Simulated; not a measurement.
**PdSiH₃+ (singlet): PBE0, B3LYP over a scan of the distance Si2–H3, def2-SVP**

How well do these functionals follow the top wave-function level for PdSiH₃+ (singlet) over a scan of the distance Si2–H3?

Computed with an electronic-structure code, Gaussian basis. Level: def2-SVP, all electrons in the functionals.

To be run: PBE0, B3LYP, at 1.200 Å; 1.329 Å; 1.477 Å; 1.594 Å; 1.799 Å; 2.019 Å; 2.365 Å; 2.689 Å; 3.324 Å; 4.060 Å; 5.098 Å.

19 further runs of the same task are left out: 3 for a mislabelled method, 9 that didn't finish, 7 set aside as unsound or not needed.

### Step 1. What is computed

The geometry derives from a PBE0/def2-TZVP stationary point (not a proven minimum). One bond is set to the value named and the two fragments are kept rigid. No spin-orbit coupling is included. Elements past krypton take def2 core potentials.

5 atoms, charge 1, spin multiplicity 1.

Atoms are counted from 1 here; the program's logs count them from 0.

Bond lengths: Pd1–Si2 2.178 Å, Pd1–H5 1.643 Å, Si2–H3 1.477 Å, Si2–H4 1.477 Å, Si2–H5 1.719 Å. Angles: Si2–Pd1–H5 51.2°, Pd1–Si2–H3 122.5°, Pd1–Si2–H4 122.5°, Pd1–Si2–H5 48.1°, H3–Si2–H4 113.8°, H3–Si2–H5 115.7°, H4–Si2–H5 115.7°, Pd1–H5–Si2 80.7°.

No dispersion term is added. B3LYP takes the VWN-RPA correlation.

The geometry shown and the zero of energy belong to the point 1.477 Å. The yardstick, UCCSD(T), and other wave-function levels (R restricted, U unrestricted, valence and pair active spaces) come from earlier runs.

### Step 2. PBE0, 1.200 Å

in.yaml

```yaml
crystal:
  periodic: [false, false, false]
  atoms:
    - {symbol: Pd, position_ang: [-0.008645, -0.001701, 0.494687]}
    - {symbol: Si, position_ang: [-0.003088, -0.001701, -1.682935]}
    - {symbol: H, position_ang: [-0.123432, -1.006751, -2.327445]}
    - {symbol: H, position_ang: [-0.151231, 1.235508, -2.476323]}
    - {symbol: H, position_ang: [1.273459, -0.001701, -0.532356]}
basis:
  gaussian: {orbitals: def2-SVP}
total_charge: 1
magnetization: {spin_polarized: true, initial_magnetization: 0}
hamiltonian: {xc: {name: PBE0}}
output: {orbitals: {seedname: orbitals}}
```

On the command line:

```
$ dft run in.yaml --threads 1 --pin off --events-out ev --progress --plain --max-ram 2393MiB
```

The log of the run, shortened:

```text
Functional definition: PBE0
  name "PBE0"
  cite "Adamo & Barone, J. Chem. Phys. 110, 6158 (1999) doi:10.1063/1.478522"
  cite "Perdew, Burke & Ernzerhof, Phys. Rev. Lett. 77, 3865 (1996) doi:10.1103/PhysRevLett.77.3865"
  parent pbe
[...]
652 factors; integrals over basis functions are off by at most 1.2e-3 eV
[...]
mean field -11390.48437974 eV, -418.5925802078 hartree, gradient 3.4e-5 eV, S^2 0.000000; 1 other end points of the search recorded, 0 dependent functions left out
reference -11390.48441129 eV, -418.5925813674 hartree; 17, 17 occupied and 47, 47 virtual orbitals, 652 factors
Total energy: -11390.48441129 eV, -418.5925813674 hartree
```

Run time: 3 s. Hardware: 1 thread of Intel Xeon Platinum 8488C, shared host.

From the report: ⟨S²⟩ of the determinant 0.000 (pure singlet: 0.00).

Orbitals, density, ELF and potential are computed afterwards from the orbital file.

Frontier orbitals at PBE0/def2-SVP (alpha spin), with the share of their density that lies nearest to each atom:

| orbital | energy (eV) | lies on |
| --- | --- | --- |
| HOMO-1 | -13.87 | Pd1 96 % |
| HOMO | -13.15 | Pd1 82 %; H5 9 % |
| LUMO | -9.33 | Pd1 38 %; Si2 33 %; H3, H5 about 11 % each |

ELF in a plane through or near 3 of the atoms.

Ten even steps from '0' (0.00) to '9' (1.00):
```
0000000000000000000000000000
0000000000000000000000000000
0000000000000000000000000000
0000000000000002443000000000
0000000000000048999620000000
0000000001100079999951000000
0000000111111299999972000000
0000011222233369999951000000
0000012333235202589620000000
0000013665335166514210000000
0000014676435156238753100000
0000013554324423799998410000
0000012333223458999999610000
0000001122211148999999610000
0000000011110015999998300000
0000000000000002799984000000
0000000000000000134210000000
0000000000000000000000000000
0000000000000000000000000000
0000000000000000000000000000
```
The map spans 8.6 Å across and 7.5 Å up, centred on the molecule. Atoms in the plane (x, y in Å): Si2 (0.4, 0.1), H3 (1.0, 1.2), H4 (1.3, -1.1).

On the surface of density 0.002 e/bohr³ the electrostatic potential runs from 4.82 to 8.10 V.

### Step 3. PBE0, 1.329 Å

in.yaml

```yaml
crystal:
  periodic: [false, false, false]
  atoms:
    - {symbol: Pd, position_ang: [-0.008550, -0.000910, 0.495195]}
    - {symbol: Si, position_ang: [-0.002993, -0.000910, -1.682427]}
    - {symbol: H, position_ang: [-0.136274, -1.114002, -2.396223]}
    - {symbol: H, position_ang: [-0.151136, 1.236299, -2.475815]}
    - {symbol: H, position_ang: [1.273554, -0.000910, -0.531848]}
basis:
  gaussian: {orbitals: def2-SVP}
total_charge: 1
magnetization: {spin_polarized: true, initial_magnetization: 0}
hamiltonian: {xc: {name: PBE0}}
output: {forces: true, orbitals: {seedname: orbitals}}
```

Launched as before.

The log of the run, shortened:

```text
Functional definition: PBE0
  name "PBE0"
  cite "Adamo & Barone, J. Chem. Phys. 110, 6158 (1999) doi:10.1063/1.478522"
  cite "Perdew, Burke & Ernzerhof, Phys. Rev. Lett. 77, 3865 (1996) doi:10.1103/PhysRevLett.77.3865"
  parent pbe
[...]
651 factors; integrals over basis functions are off by at most 1.3e-3 eV
[...]
Atom 1 at    -0.002993    -0.000910    -1.682427 Å, force     0.372448     3.339715     1.891331 eV/Å
Atom 2 at    -0.136274    -1.114002    -2.396223 Å, force    -0.403282    -3.485967    -2.212500 eV/Å
Atom 3 at    -0.151136     1.236299    -2.475815 Å, force    -0.004822     0.133401    -0.041072 eV/Å
Atom 4 at     1.273554    -0.000910    -0.531848 Å, force     0.015397    -0.001448     0.042556 eV/Å
Dipole moment:    -0.100286    -0.007268    -0.495192 e Å
```

Wall time 3.8 s (1 thread of Intel Xeon Platinum 8488C, shared host).

From the report: ⟨S²⟩ of the determinant 0.000 (pure singlet: 0.00).

### Step 4. PBE0, 1.477 Å

in.yaml

```yaml
crystal:
  periodic: [false, false, false]
  atoms:
    - {symbol: Pd, position_ang: [-0.008441, 0.000000, 0.495778]}
    - {symbol: Si, position_ang: [-0.002884, 0.000000, -1.681844]}
    - {symbol: H, position_ang: [-0.151027, -1.237209, -2.475232]}
    - {symbol: H, position_ang: [-0.151027, 1.237209, -2.475232]}
    - {symbol: H, position_ang: [1.273663, 0.000000, -0.531265]}
basis:
  gaussian: {orbitals: def2-SVP}
total_charge: 1
magnetization: {spin_polarized: true, initial_magnetization: 0}
hamiltonian: {xc: {name: PBE0}}
output: {forces: true, orbitals: {seedname: orbitals}}
```

The command is unchanged.

The log of the run, shortened:

```text
Functional definition: PBE0
  name "PBE0"
  cite "Adamo & Barone, J. Chem. Phys. 110, 6158 (1999) doi:10.1063/1.478522"
  cite "Perdew, Burke & Ernzerhof, Phys. Rev. Lett. 77, 3865 (1996) doi:10.1103/PhysRevLett.77.3865"
  parent pbe
[...]
652 factors; integrals over basis functions are off by at most 1.3e-3 eV
[...]
Atom 1 at    -0.002884     0.000000    -1.681844 Å, force    -0.032624    -0.000000    -0.213242 eV/Å
Atom 2 at    -0.151027    -1.237209    -2.475232 Å, force    -0.006260    -0.117162    -0.070060 eV/Å
Atom 3 at    -0.151027     1.237209    -2.475232 Å, force    -0.006260     0.117162    -0.070060 eV/Å
Atom 4 at     1.273663     0.000000    -0.531265 Å, force     0.019614     0.000000     0.054054 eV/Å
Dipole moment:    -0.098643     0.000000    -0.490274 e Å
```

It took 3.7 s on 1 thread of Intel Xeon Platinum 8488C, shared host.

From the report: ⟨S²⟩ of the determinant 0.000 (pure singlet: 0.00).

### Step 5. PBE0, 1.594 Å

in.yaml

```yaml
crystal:
  periodic: [false, false, false]
  atoms:
    - {symbol: Pd, position_ang: [-0.008355, 0.000717, 0.496238]}
    - {symbol: Si, position_ang: [-0.002798, 0.000717, -1.681384]}
    - {symbol: H, position_ang: [-0.162656, -1.334323, -2.537509]}
    - {symbol: H, position_ang: [-0.150941, 1.237926, -2.474772]}
    - {symbol: H, position_ang: [1.273749, 0.000717, -0.530805]}
basis:
  gaussian: {orbitals: def2-SVP}
total_charge: 1
magnetization: {spin_polarized: true, initial_magnetization: 0}
hamiltonian: {xc: {name: PBE0}}
output: {orbitals: {seedname: orbitals}}
```

Same command.

The log of the run, shortened:

```text
Functional definition: PBE0
  name "PBE0"
  cite "Adamo & Barone, J. Chem. Phys. 110, 6158 (1999) doi:10.1063/1.478522"
  cite "Perdew, Burke & Ernzerhof, Phys. Rev. Lett. 77, 3865 (1996) doi:10.1103/PhysRevLett.77.3865"
  parent pbe
[...]
654 factors; integrals over basis functions are off by at most 1.3e-3 eV
[...]
mean field -11391.56845400 eV, -418.6324192021 hartree, gradient 4.0e-5 eV, S^2 0.000000; 1 other end points of the search recorded, 0 dependent functions left out
reference -11391.56848597 eV, -418.6324203769 hartree; 17, 17 occupied and 47, 47 virtual orbitals, 654 factors
Total energy: -11391.56848597 eV, -418.6324203769 hartree
```

It took 3.2 s on 1 thread of Intel Xeon Platinum 8488C, shared host.

From the report: ⟨S²⟩ of the determinant 0.000 (pure singlet: 0.00).

From 1.477 Å: +0.097 eV.

The fields below are evaluated on a grid from the run's orbitals.

Frontier orbitals at PBE0/def2-SVP (alpha spin), with the share of their density that lies nearest to each atom:

| orbital | energy (eV) | lies on |
| --- | --- | --- |
| HOMO | -13.16 | Pd1 80 %; H5 9 % |
| LUMO | -9.33 | Si2 38 %; Pd1 36 %; H5 11 % |

ELF in a plane through or near 3 of the atoms.

Ten even steps from '0' (0.00) to '9' (1.00):
```
0000000000000000000000000000
0000000000000000000000000000
0000000000100000000000000000
0000000025652000000000000000
0000001699998300000000000000
0000015999999710001000000000
0000016999999821111111000000
0000003899998544322221100000
0000001489942125323432100000
0000000135227614335764100000
0000001357326614336764100000
0000026899962145324543100000
0000158999998644222332100000
0000169999999621112111000000
0000039999998300011100000000
0000003899985100000000000000
0000000134431000000000000000
0000000000000000000000000000
0000000000000000000000000000
0000000000000000000000000000
```
The map spans 8.7 Å across and 7.8 Å up, centred on the molecule. Atoms in the plane (x, y in Å): Si2 (-0.4, 0.0), H3 (-1.3, -1.3), H4 (-1.1, 1.3).

On the surface of density 0.002 e/bohr³ the electrostatic potential runs from 4.70 to 8.01 V.

### Step 6. PBE0, 1.799 Å

in.yaml

```yaml
crystal:
  periodic: [false, false, false]
  atoms:
    - {symbol: Pd, position_ang: [-0.008205, 0.001975, 0.497045]}
    - {symbol: Si, position_ang: [-0.002648, 0.001975, -1.680577]}
    - {symbol: H, position_ang: [-0.183064, -1.504761, -2.646806]}
    - {symbol: H, position_ang: [-0.150791, 1.239184, -2.473965]}
    - {symbol: H, position_ang: [1.273899, 0.001975, -0.529998]}
basis:
  gaussian: {orbitals: def2-SVP}
total_charge: 1
magnetization: {spin_polarized: true, initial_magnetization: 0}
hamiltonian: {xc: {name: PBE0}}
output: {orbitals: {seedname: orbitals}}
```

Same command.

The log of the run, shortened:

```text
Functional definition: PBE0
  name "PBE0"
  cite "Adamo & Barone, J. Chem. Phys. 110, 6158 (1999) doi:10.1063/1.478522"
  cite "Perdew, Burke & Ernzerhof, Phys. Rev. Lett. 77, 3865 (1996) doi:10.1103/PhysRevLett.77.3865"
  parent pbe
[...]
655 factors; integrals over basis functions are off by at most 1.1e-3 eV
[...]
mean field -11391.05547149 eV, -418.6135674424 hartree, gradient 5.7e-5 eV, S^2 0.000000; 1 other end points of the search recorded, 0 dependent functions left out
reference -11391.05550311 eV, -418.6135686044 hartree; 17, 17 occupied and 47, 47 virtual orbitals, 655 factors
Total energy: -11391.05550311 eV, -418.6135686044 hartree
```

Run time: 3.5 s. Hardware: 1 thread of Intel Xeon Platinum 8488C, shared host.

From the report: ⟨S²⟩ of the determinant 0.000 (pure singlet: 0.00).

From 1.477 Å: +0.610 eV.

### Step 7. PBE0, 2.019 Å

in.yaml

```yaml
crystal:
  periodic: [false, false, false]
  atoms:
    - {symbol: Pd, position_ang: [-0.008043, 0.003326, 0.497911]}
    - {symbol: Si, position_ang: [-0.002486, 0.003326, -1.679711]}
    - {symbol: H, position_ang: [-0.204965, -1.687669, -2.764100]}
    - {symbol: H, position_ang: [-0.150629, 1.240535, -2.473099]}
    - {symbol: H, position_ang: [1.274061, 0.003326, -0.529132]}
basis:
  gaussian: {orbitals: def2-SVP}
total_charge: 1
magnetization: {spin_polarized: true, initial_magnetization: 0}
hamiltonian: {xc: {name: PBE0}}
output: {orbitals: {seedname: orbitals}}
```

Same command.

The log of the run, shortened:

```text
Functional definition: PBE0
  name "PBE0"
  cite "Adamo & Barone, J. Chem. Phys. 110, 6158 (1999) doi:10.1063/1.478522"
  cite "Perdew, Burke & Ernzerhof, Phys. Rev. Lett. 77, 3865 (1996) doi:10.1103/PhysRevLett.77.3865"
  parent pbe
[...]
654 factors; integrals over basis functions are off by at most 1.1e-3 eV
[...]
mean field -11390.31364445 eV, -418.5863058016 hartree, gradient 3.1e-5 eV, S^2 0.000000; 1 other end points of the search recorded, 0 dependent functions left out
reference -11390.31367563 eV, -418.5863069475 hartree; 17, 17 occupied and 47, 47 virtual orbitals, 654 factors
Total energy: -11390.31367563 eV, -418.5863069475 hartree
```

Run time: 3.5 s. Hardware: 1 thread of Intel Xeon Platinum 8488C, shared host.

From the report: ⟨S²⟩ of the determinant 0.000 (pure singlet: 0.00).

From 1.477 Å: +1.352 eV.

### Step 8. PBE0, 2.365 Å

in.yaml

```yaml
crystal:
  periodic: [false, false, false]
  atoms:
    - {symbol: Pd, position_ang: [-0.007789, 0.005450, 0.499273]}
    - {symbol: Si, position_ang: [-0.002232, 0.005450, -1.678349]}
    - {symbol: H, position_ang: [-0.239410, -1.975335, -2.948572]}
    - {symbol: H, position_ang: [-0.150375, 1.242659, -2.471737]}
    - {symbol: H, position_ang: [1.274315, 0.005450, -0.527770]}
basis:
  gaussian: {orbitals: def2-SVP}
total_charge: 1
magnetization: {spin_polarized: true, initial_magnetization: 0}
hamiltonian: {xc: {name: PBE0}}
output: {forces: true, orbitals: {seedname: orbitals}}
```

Same command.

The log of the run, shortened:

```text
Functional definition: PBE0
  name "PBE0"
  cite "Adamo & Barone, J. Chem. Phys. 110, 6158 (1999) doi:10.1063/1.478522"
  cite "Perdew, Burke & Ernzerhof, Phys. Rev. Lett. 77, 3865 (1996) doi:10.1103/PhysRevLett.77.3865"
  parent pbe
[...]
654 factors; integrals over basis functions are off by at most 1.1e-3 eV
[...]
Atom 1 at    -0.002232     0.005450    -1.678349 Å, force    -0.408454    -2.762611    -1.773411 eV/Å
Atom 2 at    -0.239410    -1.975335    -2.948572 Å, force     0.293944     2.628857     1.670224 eV/Å
Atom 3 at    -0.150375     1.242659    -2.471737 Å, force     0.005124     0.163778    -0.229254 eV/Å
Atom 4 at     1.274315     0.005450    -0.527770 Å, force     0.057173     0.055925     0.129526 eV/Å
Dipole moment:    -0.091558     0.000608    -0.484490 e Å
```

Run time: 5.5 s. Hardware: 1 thread of Intel Xeon Platinum 8488C, shared host.

From the report: ⟨S²⟩ of the determinant 0.000 (pure singlet: 0.00).

From 1.477 Å: +2.519 eV.

Orbitals, density, ELF and potential are computed afterwards from the orbital file.

Frontier orbitals at PBE0/def2-SVP (alpha spin), with the share of their density that lies nearest to each atom:

| orbital | energy (eV) | lies on |
| --- | --- | --- |
| HOMO-1 | -13.60 | Pd1 61 %; H3 17 %; H4 10 % |
| HOMO | -12.91 | Pd1 47 %; H3 32 %; Si2 11 % |
| LUMO | -9.35 | Si2 40 %; Pd1 37 %; H5 11 % |

ELF in a plane through or near 3 of the atoms.

Ten even steps from '0' (0.00) to '9' (1.00):
```
0000000000000000000000000000
0000000000000000000000000000
0000000000000000000000000000
0000000000000000000000000000
0000000000000000014554100000
0000000011111001289999960000
0000000133221113599999992000
0000001366422446899999994000
0000002577623546999999994000
0000012465425131599999992000
0000002232252575188889740000
0000001122243242365433100000
0000000111134768962100000000
0000000000026999984100000000
0000000000027999995100000000
0000000000015999984000000000
0000000000001578620000000000
0000000000000000000000000000
0000000000000000000000000000
0000000000000000000000000000
```
The map spans 9.6 Å across and 8.6 Å up, centred on the molecule. Atoms in the plane (x, y in Å): Si2 (0.2, -0.3), H3 (2.2, 1.0), H4 (0.4, -1.7).

log10 of the density (e/Å³) in the same plane.

Ten even steps from ' ' (-4.0) to '@' (1.7):
```
                                                        
                                                        
                                                        
            ....::::::::......................          
        ..::::----------::::::::::::::::::::::..        
      ..::--====++++++====--------==========--::....    
    ..::--==++++******++++========++++++++++==--::..    
    ..::--==****##%%##**++++++++++++********====::..    
    ..::==++**##%%%%%%**********++++******++==--::..    
    ::::====**##%%%%##****##%%******++++++++==--::..    
    ..::--==++************%%@@%%**++++++====--::....    
    ..::----==++++++++++**##%%##**++++==----::::..      
      ..::::--========++++********++====--::....        
        ....::------====++**####**++==--::::..          
            ....::::--====++******====--::..            
                ....::----========----::..              
                    ..::::--------::::..                
                      ........::....                    
                                                        
                                                        
```
The map spans 9.6 Å across and 8.6 Å up, centred on the molecule. Atoms in the plane (x, y in Å): Si2 (0.2, -0.3), H3 (2.2, 1.0), H4 (0.4, -1.7).

On the surface of density 0.002 e/bohr³ the electrostatic potential runs from 4.31 to 7.91 V.

(Part 1 of 3 ends here.)
